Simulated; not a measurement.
# CH7B2GaO: one molecule under many settings, part 2 of 2

Gaussian basis; the settings change from run to run. Earlier steps stand in the parts before.

### Step 7. revPBE0/6-31G

This run has density fitting with def2-universal-jkfit, a grid of angular degree 47, a point charge of -1.00 e beside it, high accuracy, the search for lower states set to full.

in.yaml

```yaml
crystal:
  periodic: [false, false, false]
  atoms:
    - {symbol: B, position_ang: [-1.813313, -0.245675, 1.692392]}
    - {symbol: Ga, position_ang: [-0.367390, -0.022345, 0.237044]}
    - {symbol: C, position_ang: [1.475222, -0.751375, 0.494853]}
    - {symbol: B, position_ang: [-0.563015, 0.982189, -1.651227]}
    - {symbol: O, position_ang: [0.519608, 1.109382, -2.454085]}
    - {symbol: H, position_ang: [-1.976991, 0.558300, 2.568511]}
    - {symbol: H, position_ang: [-2.570928, -1.176576, 1.710499]}
    - {symbol: H, position_ang: [1.778284, -1.351730, -0.368980]}
    - {symbol: H, position_ang: [1.581195, -1.365788, 1.388980]}
    - {symbol: H, position_ang: [2.184980, 0.079544, 0.575124]}
    - {symbol: H, position_ang: [-1.565521, 1.468396, -2.103057]}
    - {symbol: H, position_ang: [1.317859, 0.715698, -2.090044]}
basis:
  gaussian: {orbitals: 6-31G, fitting: {mean_field: def2-universal-jkfit}, final_grid: {core_spheres: 20, valence_spheres: 16, degree: 47}, point_charges: [{charge: -1.00, position_ang: [5.746, 0.613, -0.862]}]}
hamiltonian: {xc: {name: revPBE0}}
accuracy: high
scf: {lower_state_search: full}
output: {forces: true}
```

Launch:

```bash
> dft run in.yaml --threads 4 --pin off --events-out ev --progress --plain --max-ram 10444MiB
```

What it wrote:

```text
Functional definition: revPBE0
  name "revPBE0"
  cite "Zhang & Yang, Phys. Rev. Lett. 80, 890 (1998) doi:10.1103/PhysRevLett.80.890"
  cite "Adamo & Barone, J. Chem. Phys. 110, 6158 (1999) doi:10.1063/1.478522"
  cite "Perdew, Burke & Ernzerhof, Phys. Rev. Lett. 77, 3865 (1996) doi:10.1103/PhysRevLett.77.3865"
  parameter a = 0.25
  parameter kappa = 1.245
  parameter beta = 0.06672455060314922
  exchange = (1 - a)*pbe_x(kappa = kappa, mu = beta*pi^2/3) + a*exact_x
  correlation = pbe_c(beta = beta)
694 factors; integrals over basis functions are off by at most 5.0e-2 eV
mean field evaluation 1: about -56905.7861 eV, gradient 5.6e1 eV
mean field evaluation 2: about -56905.7884 eV, gradient 5.6e1 eV
mean field evaluation 4: about -56911.9107 eV, gradient 1.3e1 eV
mean field evaluation 8: about -56912.3145 eV, gradient 6.1e-2 eV
mean field evaluation 16: about -56912.3148 eV, gradient 4.6e-6 eV
mean field -56912.31479514 eV, -2091.4889921690 hartree, gradient 8.8e-8 eV, S^2 0.000000; 0 other end points of the search recorded, 0 dependent functions left out
the calculation of the forces begins
reference -56912.31479959 eV, -2091.4889923323 hartree; 31, 31 occupied and 48, 48 virtual orbitals, 694 factors
Total energy: -56912.31479959 eV, -2091.4889923323 hartree
Atom 0 at    -1.813313    -0.245675     1.692392 Å, force     0.071224     0.073561    -0.177039 eV/Å
Atom 1 at    -0.367390    -0.022345     0.237044 Å, force     0.197912    -0.103975     0.122801 eV/Å
Atom 2 at     1.475222    -0.751375     0.494853 Å, force    -0.367115     0.123147    -0.033757 eV/Å
Atom 3 at    -0.563015     0.982189    -1.651227 Å, force    -1.097025     0.052921     0.502525 eV/Å
Atom 4 at     0.519608     1.109382    -2.454085 Å, force     0.256857     0.076399    -0.426631 eV/Å
Atom 5 at    -1.976991     0.558300     2.568511 Å, force    -0.004922     0.068471     0.096552 eV/Å
Atom 6 at    -2.570928    -1.176576     1.710499 Å, force    -0.075194    -0.112622     0.016971 eV/Å
Atom 7 at     1.778284    -1.351730    -0.368980 Å, force     0.094023    -0.026387    -0.060184 eV/Å
Atom 8 at     1.581195    -1.365788     1.388980 Å, force    -0.010452    -0.072742     0.105877 eV/Å
Atom 9 at     2.184980     0.079544     0.575124 Å, force     0.157254     0.018626    -0.046342 eV/Å
Atom 10 at    -1.565521     1.468396    -2.103057 Å, force    -0.037918    -0.003283     0.005796 eV/Å
Atom 11 at     1.317859     0.715698    -2.090044 Å, force     0.938639    -0.088902    -0.105316 eV/Å
Dipole moment:     0.598459    -0.155123     0.103881 e Å
```

Wall time 1.3 s (4 threads of Intel Xeon Platinum 8488C, shared host).

Largest force 1.208 eV/Å, dipole 3.01 D.

### Step 8. PBE0/6-31G

Set apart from the defaults: multiplicity 3, D3(BJ) with three-body dispersion.

Edit in.yaml of step 7 so:

```diff
@@ -16,6 +16,4 @@
 basis:
-  gaussian: {orbitals: 6-31G, fitting: {mean_field: def2-universal-jkfit}, final_grid: {core_spheres: 20, valence_spheres: 16, degree: 47}, point_charges: [{charge: -1.00, position_ang: [5.746, 0.613, -0.862]}]}
-hamiltonian: {xc: {name: revPBE0}}
-accuracy: high
-scf: {lower_state_search: full}
-output: {forces: true}
+  gaussian: {orbitals: 6-31G}
+magnetization: {spin_polarized: true, initial_magnetization: 2}
+hamiltonian: {xc: {name: PBE0}, dispersion: d3bjatm}
```

Launched as before.

What it wrote:

```text
Functional definition: PBE0
  name "PBE0"
  cite "Adamo & Barone, J. Chem. Phys. 110, 6158 (1999) doi:10.1063/1.478522"
  cite "Perdew, Burke & Ernzerhof, Phys. Rev. Lett. 77, 3865 (1996) doi:10.1103/PhysRevLett.77.3865"
  parent pbe
  parameter a = 0.25
  parameter kappa = 0.804
  parameter beta = 0.06672455060314922
  exchange = (1 - a)*pbe_x(kappa = kappa, mu = beta*pi^2/3) + a*exact_x
  correlation = pbe_c(beta = beta)
928 factors; integrals over basis functions are off by at most 2.4e-4 eV
mean field evaluation 1: about -56893.6319 eV, gradient 4.2e1 eV
mean field evaluation 2: about -56879.8595 eV, gradient 6.2e1 eV
mean field evaluation 4: about -56899.1685 eV, gradient 1.7e1 eV
mean field evaluation 8: about -56902.3538 eV, gradient 6.9e-1 eV
mean field evaluation 16: about -56902.5377 eV, gradient 3.6e-1 eV
mean field evaluation 32: about -56902.1090 eV, gradient 5.4e0 eV
mean field evaluation 64: about -56902.4209 eV, gradient 1.7e0 eV
mean field -56902.62516715 eV, -2091.1329049083 hartree, gradient 2.0e-6 eV, S^2 2.007167; 10 other end points of the search recorded, 0 dependent functions left out
reference -56902.62520586 eV, -2091.1329063308 hartree; 32, 30 occupied and 47, 49 virtual orbitals, 928 factors
Total energy: -56902.81135819 eV, -2091.1397473027 hartree
```

Wall time 5.5 s (4 threads of Intel Xeon Platinum 8488C, shared host); peak memory 0.28 GiB.

⟨S²⟩ 2.007.

### Step 9. r2SCANh/def2-TZVP

This run has D4 dispersion.

Edit in.yaml of step 8 so:

```diff
@@ -16,4 +16,4 @@
 basis:
-  gaussian: {orbitals: 6-31G}
-magnetization: {spin_polarized: true, initial_magnetization: 2}
-hamiltonian: {xc: {name: PBE0}, dispersion: d3bjatm}
+  gaussian: {orbitals: def2-TZVP}
+hamiltonian: {xc: {name: r2SCANh}, dispersion: d4}
+output: {forces: true}
```

Same command.

What it wrote:

```text
Functional definition: r2SCANh
  name "r2SCANh"
  cite "Bursch, Neugebauer, Ehlert & Grimme, J. Chem. Phys. 156, 134105 (2022) doi:10.1063/5.0086040"
  cite "Furness, Kaplan, Ning, Perdew & Sun, J. Phys. Chem. Lett. 11, 8208 (2020) doi:10.1021/acs.jpclett.0c02405"
  cite "Furness, Kaplan, Ning, Perdew & Sun, J. Phys. Chem. Lett. 11, 9248 (2020) doi:10.1021/acs.jpclett.0c03077"
  parent r2scan
  parameter a = 0.1
  parameter k0 = 0.174
  parameter k1 = 0.065
  parameter a1 = 4.9479
  exchange = (1 - a)*r2scan_x(k0 = k0, k1 = k1, a1 = a1) + a*exact_x
  correlation = r2scan_c
1368 factors; their error is unknown
mean field evaluation 1: about -56915.0446 eV, gradient 7.6e1 eV
mean field evaluation 2: about -56897.4359 eV, gradient 1.2e2 eV
mean field evaluation 4: about -56926.3121 eV, gradient 6.8e0 eV
mean field evaluation 8: about -56926.4054 eV, gradient 1.3e-1 eV
mean field evaluation 16: about -56926.4567 eV, gradient 4.0e-4 eV
mean field -56926.45668456 eV, -2092.0086970192 hartree, gradient 2.1e-5 eV, S^2 0.000000; 0 other end points of the search recorded, 0 dependent functions left out
the calculation of the forces begins
reference -56926.45669910 eV, -2092.0086975537 hartree; 31, 31 occupied and 183, 183 virtual orbitals, 1368 factors
Total energy: -56926.51669824 eV, -2092.0109024813 hartree
Atom 0 at    -1.813313    -0.245675     1.692392 Å, force     0.062993     0.000150    -0.040885 eV/Å
Atom 1 at    -0.367390    -0.022345     0.237044 Å, force    -0.054626    -0.012924     0.068540 eV/Å
Atom 2 at     1.475222    -0.751375     0.494853 Å, force    -0.003507    -0.003676    -0.007672 eV/Å
Atom 3 at    -0.563015     0.982189    -1.651227 Å, force    -0.066363    -0.002669     0.039040 eV/Å
Atom 4 at     0.519608     1.109382    -2.454085 Å, force     0.042754    -0.001406    -0.014582 eV/Å
Atom 5 at    -1.976991     0.558300     2.568511 Å, force     0.000199    -0.035156    -0.040515 eV/Å
Atom 6 at    -2.570928    -1.176576     1.710499 Å, force     0.028755     0.045548    -0.000243 eV/Å
Atom 7 at     1.778284    -1.351730    -0.368980 Å, force    -0.011747     0.035238     0.045011 eV/Å
Atom 8 at     1.581195    -1.365788     1.388980 Å, force    -0.003235     0.035373    -0.053959 eV/Å
Atom 9 at     2.184980     0.079544     0.575124 Å, force    -0.034780    -0.040215    -0.008059 eV/Å
Atom 10 at    -1.565521     1.468396    -2.103057 Å, force     0.037423    -0.018959     0.014055 eV/Å
Atom 11 at     1.317859     0.715698    -2.090044 Å, force     0.002136    -0.001303    -0.000732 eV/Å
Dipole moment:     0.273042    -0.122111     0.089942 e Å
```

It took 3.8 s on 4 threads of Intel Xeon Platinum 8488C, shared host; peak memory 0.63 GiB.

Largest force 0.089 eV/Å, dipole 1.50 D.

### Step 10. HF/cc-pVTZ

Edit in.yaml of step 9 so:

```diff
@@ -16,4 +16,3 @@
 basis:
-  gaussian: {orbitals: def2-TZVP}
-hamiltonian: {xc: {name: r2SCANh}, dispersion: d4}
-output: {forces: true}
+  gaussian: {orbitals: cc-pVTZ}
+hamiltonian: {xc: {name: HF}}
```

Launched as before.

What it wrote:

```text
Functional definition: HF
  name "HF"
  cite "Fock, Z. Phys. 61, 126 (1930) doi:10.1007/BF01340294"
  parent pbe
  exchange = exact_x
  correlation = 0
1824 factors; their error is unknown
mean field evaluation 1: about -56853.1758 eV, gradient 4.2e1 eV
mean field evaluation 2: about -56856.3783 eV, gradient 2.4e1 eV
mean field evaluation 4: about -56857.5178 eV, gradient 1.3e0 eV
mean field evaluation 8: about -56858.3649 eV, gradient 6.5e-1 eV
mean field -56858.36540470 eV, -2089.5063886383 hartree, gradient 2.2e-5 eV, S^2 0.000000; 0 other end points of the search recorded, 0 dependent functions left out
reference -56858.36540470 eV, -2089.5063886383 hartree; 31, 31 occupied and 230, 230 virtual orbitals, 1824 factors
Total energy: -56858.36540470 eV, -2089.5063886383 hartree
```

Wall time 1.4 s (4 threads of Intel Xeon Platinum 8488C, shared host); peak memory 0.57 GiB.

### Step 11. All runs side by side

| level | charge | multiplicity | geometry | functions | energy (eV) | time |
| --- | --- | --- | --- | --- | --- | --- |
| SVWN5/6-31G | 1 | 2 | relaxed | 79 | -56785.404 | 0.8 s |
| BLYP/def2-SVPD | 0 | 1 | relaxed | 177 | -56918.672 | 1.6 s |
| CCSD(T)/def2-SVP | -1 | 2 | relaxed | 123 | -56866.505 | 2.8 min |
| PBE0/6-31G | 0 | 1 | scaled | 79 | -56904.718 | 2.1 s |
| HSE06/6-31G | 0 | 3 | relaxed | 79 | -56902.510 | 12 s |
| revPBE0/6-31G | 0 | 1 | relaxed, point charge | 79 | -56912.315 | 1.3 s |
| PBE0/6-31G | 0 | 3 | relaxed | 79 | -56902.811 | 5.5 s |
| r2SCANh/def2-TZVP | 0 | 1 | relaxed | 214 | -56926.517 | 3.8 s |
| HF/cc-pVTZ | 0 | 1 | relaxed | 261 | -56858.365 | 1.4 s |

### Step 12. Results

The summary covers parts 1 to 2.

| quantity | value |
| --- | --- |
| runs | 9 |
| quickest | SVWN5/6-31G, 0.8 s |
| slowest | CCSD(T)/def2-SVP, 2.8 min |
| spread of total energies, same state and geometry | 68.2 eV |
| dipole, same state and geometry | 1.50 to 1.52 D |

In words: Run time spans a factor of 206, from SVWN5/6-31G to CCSD(T)/def2-SVP. The jobs differ in tasks and options as well as level. The totals spread over 68 eV; they can't be compared across methods or bases. At the PBE0-D4/def2-TZVP geometry and in the same state, the sound runs without point charges leave forces up to 0.69 eV/Å (BLYP/def2-SVPD), against 3.2 eV/Å where the atoms were moved.
